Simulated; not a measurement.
# CaF2: stress in a strained cell

CaF2 is deformed so: equal xy, yz and zx engineering shear strains of +2 %. What stress and forces result, by LAPW, PAW and all-electron datasets made for the crystal?

Method: DFT PBE, scalar-relativistic.

## 1. The structure to begin with

The structure is cubic, space group Fm-3m (No. 225). The conventional cell has a = 5.463 Å, b = 5.463 Å, c = 5.463 Å, α = 90.00°, β = 90.00°, γ = 90.00°. Around Ca (site symmetry m-3m) lie 8 F at 2.37 Å. F (site symmetry -43m) is surrounded by 4 Ca at 2.37 Å.

Structure file:

```cif
data_structure
_symmetry_space_group_name_H-M 'P 1'
_symmetry_Int_Tables_number 1
_cell_length_a 3.8626
_cell_length_b 3.8626
_cell_length_c 3.8626
_cell_angle_alpha 60.000
_cell_angle_beta 60.000
_cell_angle_gamma 60.000
_cell_volume 40.75
loop_
_atom_site_label
_atom_site_type_symbol
_atom_site_fract_x
_atom_site_fract_y
_atom_site_fract_z
_atom_site_occupancy
Ca1 Ca 0.00000 0.00000 0.00000 1
F1 F 0.25000 0.25000 0.25000 1
F2 F 0.75000 0.75000 0.75000 1
```

Atoms are numbered in the order of the input: Ca1, F2, F3.

## 2. After the deformation

Space group Fm-3m before, R-3m after.

## 3. LAPW, all electrons

Input file input.yaml:

```yaml
crystal:
  lattice:
    - [0.054625, 2.7585625, 2.7585625]
    - [2.7585625, 0.054625, 2.7585625]
    - [2.7585625, 2.7585625, 0.054625]
  atoms:
    - { symbol: Ca, position: [0.0, 0.0, 0.0] }
    - { symbol: F, position: [0.25, 0.25, 0.25] }
    - { symbol: F, position: [0.75, 0.75, 0.75] }
kpoints:
  mp_grid: { grid: [8, 8, 8] }
  band_path:
    path:
      - [0.0, 0.0, 0.0]
      - [0.5, 0.5, 0.5]
      - [0.2451701269, 0.5, 0.7548298731]
      - [-0.2451701269, 0.2451701269, 0.5]
      - [0.0, 0.0, 0.5]
      - [0.0, 0.0, 0.0]
      - [-0.3725850634, 0.0, 0.3725850634]
      - [0.0, 0.3725850634, 0.6274149366]
      - [0.0, 0.5, 0.5]
    npoints: 5
scf:
  occupations: { method: fermi_dirac, width: 0.02 }
hamiltonian:
  xc: pbe
  pseudopotentials: { kind: all_electron, lapw: { basis_error: 0.001 } }
output:
  forces: true
  stress: true
  eigenvalues: true
```

Started as:

```sh
dft run input.yaml --threads 1 --pin off --max-ram 4096MiB --backend cpu --events-out ev --progress --plain --runs-dir out
```

Output, cut to the lines that bear on the results:

```text
LAPW: plane waves up to 8.300 Å⁻¹, error target 1.0e-3 eV per atom; small_component_spin mean_spin; F in spheres of 1.152 Å, 7 of its electrons in bands, Dirac shells []; Ca in spheres of 1.198 Å, 18 of its electrons in bands, Dirac shells []
[...]
Pseudopotentials: kind: all_electron
Pseudopotential: Ca, LAPW, valence charge 18, Koelling and Harmon's equation, gaussian nucleus
Pseudopotential: F, LAPW, valence charge 7, Koelling and Harmon's equation, gaussian nucleus
Functional definition: PBE
[...]
Crystal: 3 atoms, lattice volume = 40.737 Å³
Basis set: ecut = 262.49815123897577 eV, 399 PW (Γ), exchange–correlation at level 2
Bands: 20, of which v1, the nominal top of the filled ones, is band 16 counted from 1 (15 counted from 0)
Symmetry: 12 space group operations
Space group: R-3m (ITA 166), of the structure as read, at distance tolerance 3.4e-5 Å
k-points: 65 of 512
[...]
SCF iter   1: F=—  HF=-23959.493301 eV  |F-HF|=—  |Δ(HF+E_count)|=         —  Δρ=4.84e-2  dr2=1.13e0  ethr=3.54e-3  ⟨swp⟩=2.0  Hψ=8409  notcnv=0
[...]
SCF iter   8: F=-23958.251321 eV  HF=-23958.251321 eV  |F-HF|=2.24e-8  |Δ(HF+E_count)|=   7.43e-7  Δρ=4.35e-6  dr2=1.04e-8  ethr=2.53e-9  ⟨swp⟩=2.0  Hψ=3965  notcnv=0
[...]
NSCF: frozen V_eff on 41 k-points
SCF converged after 8 iterations
Free energy (F): -23958.251321 eV
[...]
E sigma→0 (E₀):  -23958.251321 eV
Fermi energy:    7.298396 eV
[...]
--- Forces (eV/Å), atoms counted from 1 ---
  atom   1  Ca     0.00000000    -0.00000000    -0.00000000
  atom   2  F     -0.04300691    -0.04300691    -0.04300691
  atom   3  F      0.04300691     0.04300691     0.04300691
[...]
--- Stress (GPa, compression-positive) ---
        2.274817      -0.694092      -0.694092
       -0.694092       2.274817      -0.694092
       -0.694092      -0.694092       2.274817
  P = ⅓ Tr σ = 2.2748 GPa (22.748 kbar)
--- Band table (eV; the first three rows and the last of 65) ---
  k-point 0: bands = ["-399.3387", "-319.6968", "-319.6933", "-319.6933", "-32.3950", "-16.2892", "-15.5291", "-13.3275", "-13.3275", "-13.3266", "1.5117", "1.5442", "1.5442", "3.3709", "3.3709", "3.4013", "10.9295", "12.8110", "12.8110", "14.7457"]
[...]
```

It took 14 s on 1 thread of Arm Neoverse V2, shared host; peak memory 0.36 GiB.

Read from it: pressure 2.27 GPa; gap 7.29 eV, indirect from F to Γ; largest force 0.074 eV/Å.

## 4. PAW with frozen cores

Input file input.yaml:

```yaml
crystal:
  lattice:
    - [0.054625, 2.7585625, 2.7585625]
    - [2.7585625, 0.054625, 2.7585625]
    - [2.7585625, 2.7585625, 0.054625]
  atoms:
    - { symbol: Ca, position: [0.0, 0.0, 0.0] }
    - { symbol: F, position: [0.25, 0.25, 0.25] }
    - { symbol: F, position: [0.75, 0.75, 0.75] }
kpoints:
  mp_grid: { grid: [8, 8, 8] }
scf:
  occupations: { method: fermi_dirac, width: 0.02 }
hamiltonian:
  xc: pbe
  pseudopotentials: { kind: paw }
output:
  forces: true
  stress: true
  eigenvalues: true
  efg: { contact_densities: true }
```

Started as:

```sh
dft run input.yaml --threads 1 --pin off --max-ram 4096MiB --backend cpu --events-out ev --progress --plain --runs-dir out
```

Output, cut to the lines that bear on the results:

```text
[...]
Pseudopotentials: kind: paw
Pseudopotential: Ca, paw, valence charge 10, recommended cutoff 420 eV (normal)
Pseudopotential: F, paw, valence charge 7, recommended cutoff 420 eV (normal)
[... 1 set-up line as earlier in the session ...]
[...]
Crystal: 3 atoms, lattice volume = 40.737 Å³
Basis set: ecut = 420 eV, 803 PW (Γ), exchange–correlation on 54×54×54 points (8 copies of the dense FFT grid, shifted against one another)
Bands: 16, of which v1, the nominal top of the filled ones, is band 12 counted from 1 (11 counted from 0)
[... 2 set-up lines as earlier in the session ...]
k-points: 65 of 512
[...]
SCF iter   1: F=—  HF=-3439.797858 eV  |F-HF|=—  |Δ(HF+E_count)|=         —  Δρ=9.41e-4  dr2=2.36e-4  ethr=1.77e-3  ⟨swp⟩=7.1  Hψ=6570  notcnv=0
[...]
--- Stress (GPa, compression-positive) ---
        2.302174      -0.694361      -0.694361
       -0.694361       2.302174      -0.694361
       -0.694361      -0.694361       2.302174
  P = ⅓ Tr σ = 2.3022 GPa (23.022 kbar)
--- PAW observables at the nuclei: V_zz in 10²¹ V/m², potentials from the cell's mean, atoms counted from 1 ---
  atom   1  Ca V_zz =    +0.796445   η = 0.0000   by run symmetry: allowed
            electrostatic potential = -2214.051777 V   contact ρ = 41252.417972 e/Å³
  atom   2  F  V_zz =    +0.041887   η = 0.0000   by run symmetry: allowed
            electrostatic potential = -737.827938 V   contact ρ = 3126.486197 e/Å³
  atom   3  F  V_zz =    +0.041887   η = 0.0000   by run symmetry: allowed
            electrostatic potential = -737.827938 V   contact ρ = 3126.486197 e/Å³
--- Band table (eV; the first three rows and the last of 65) ---
  k-point 0: bands = ["-32.7033", "-16.6019", "-15.8426", "-13.6393", "-13.6393", "-13.6389", "1.1996", "1.2328", "1.2328", "3.0596", "3.0596", "3.0898", "10.6256", "12.5002", "12.5002", "14.4348"]
[...]
```

It took 2.5 s on 1 thread of Arm Neoverse V2, shared host; peak memory 0.33 GiB.

This run gives: pressure 2.30 GPa; gap on the k mesh 7.30 eV; largest force 0.075 eV/Å; Vzz Ca1 0.80 (η = 0.00), F2 0.04 (η = 0.00) (10²¹ V/m²).

## 5. Datasets made for this crystal

input.yaml, as its differences from that of step 4:

```diff
@@ -15,3 +15,3 @@
   xc: pbe
-  pseudopotentials: { kind: paw }
+  pseudopotentials: { kind: all_electron, datasets: crystal }
 output:
```

Started as:

```sh
dft run input.yaml --threads 1 --pin off --max-ram 4096MiB --backend cpu --events-out ev --progress --plain --runs-dir out
```

Output, cut to the lines that bear on the results:

```text
[...]
[... 1 set-up line as earlier in the session ...]
Pseudopotential: Ca, paw, valence charge 10, recommended cutoff 300 eV (normal), Koelling and Harmon's equation, gaussian nucleus
Pseudopotential: F, paw, valence charge 7, recommended cutoff 300 eV (normal), Koelling and Harmon's equation, gaussian nucleus
[... 1 set-up line as earlier in the session ...]
[...]
Crystal: 3 atoms, lattice volume = 40.737 Å³
Basis set: ecut = 300 eV, 495 PW (Γ), exchange–correlation on 48×48×48 points (8 copies of the dense FFT grid, shifted against one another)
Bands: 16, of which v1, the nominal top of the filled ones, is band 12 counted from 1 (11 counted from 0)
[... 2 set-up lines as earlier in the session ...]
k-points: 65 of 512
[...]
--- Stress (GPa, compression-positive) ---
        2.276917      -0.694118      -0.694118
       -0.694118       2.276917      -0.694118
       -0.694118      -0.694118       2.276917
  P = ⅓ Tr σ = 2.2769 GPa (22.769 kbar)
--- PAW observables at the nuclei: V_zz in 10²¹ V/m², potentials from the cell's mean, atoms counted from 1 ---
  atom   1  Ca V_zz =    +0.796343   η = 0.0000   by run symmetry: allowed
            electrostatic potential = -2214.048588 V   contact ρ = 41296.754401 e/Å³
  atom   2  F  V_zz =    +0.042262   η = 0.0000   by run symmetry: allowed
            electrostatic potential = -737.831030 V   contact ρ = 3127.481274 e/Å³
  atom   3  F  V_zz =    +0.042262   η = 0.0000   by run symmetry: allowed
            electrostatic potential = -737.831030 V   contact ρ = 3127.481274 e/Å³
--- Band table (eV; the first three rows and the last of 65) ---
  k-point 0: bands = ["-32.3950", "-16.2890", "-15.5290", "-13.3276", "-13.3276", "-13.3267", "1.5118", "1.5443", "1.5443", "3.3710", "3.3710", "3.4014", "10.9294", "12.8108"]
[...]
```

It took 6.6 s on 1 thread of Arm Neoverse V2, shared host; peak memory 0.44 GiB.

Read from it: pressure 2.28 GPa; gap on the k mesh 7.29 eV; largest force 0.075 eV/Å; Vzz Ca1 0.80 (η = 0.00), F2 0.04 (η = 0.00) (10²¹ V/m²).

## 6. Stress and forces compared

Stress (GPa, compression positive):

| method | xx | yy | zz | yz | xz | xy |
| --- | --- | --- | --- | --- | --- | --- |
| LAPW | 2.27 | 2.27 | 2.27 | -0.69 | -0.69 | -0.69 |
| PAW | 2.30 | 2.30 | 2.30 | -0.69 | -0.69 | -0.69 |
| crystal datasets | 2.28 | 2.28 | 2.28 | -0.69 | -0.69 | -0.69 |

Forces (eV/Å):

| atom | LAPW x | LAPW y | LAPW z | PAW x | PAW y | PAW z | crystal datasets x | crystal datasets y | crystal datasets z |
| --- | --- | --- | --- | --- | --- | --- | --- | --- | --- |
| Ca1 | 0.000 | 0.000 | 0.000 | 0.000 | 0.000 | 0.000 | 0.000 | 0.000 | 0.000 |
| F2 | -0.043 | -0.043 | -0.043 | -0.043 | -0.043 | -0.043 | -0.043 | -0.043 | -0.043 |
| F3 | 0.043 | 0.043 | 0.043 | 0.043 | 0.043 | 0.043 | 0.043 | 0.043 | 0.043 |

```
          method  pressure (GPa)  gap on the k mesh (eV)  largest force (eV/Å)  Vzz Ca1 (10²¹ V/m²)  Vzz F2 (10²¹ V/m²)  SCF cycles, all passes
            LAPW            2.27                    7.29                 0.074                    –                   –                       8
             PAW            2.30                    7.30                 0.075                 0.80                0.04                       6
crystal datasets            2.28                    7.29                 0.075                 0.80                0.04                       7
```

## 7. Outcome

| quantity | value |
| --- | --- |
| pressure | LAPW 2.27, PAW 2.30, crystal datasets 2.28 GPa |
| largest shear or deviatoric stress (LAPW) | 0.69 GPa |

In words: The largest part of the stress beyond the pressure is 0.69 GPa in size; the atoms are carried along and not relaxed. No run of the undeformed cell stands beside it, so the pressure holds what the given cell had before the change. PAW: stress within 0.03 GPa of LAPW, forces within 1 meV/Å. Crystal datasets: stress within 0.01 GPa of LAPW, forces within 1 meV/Å.
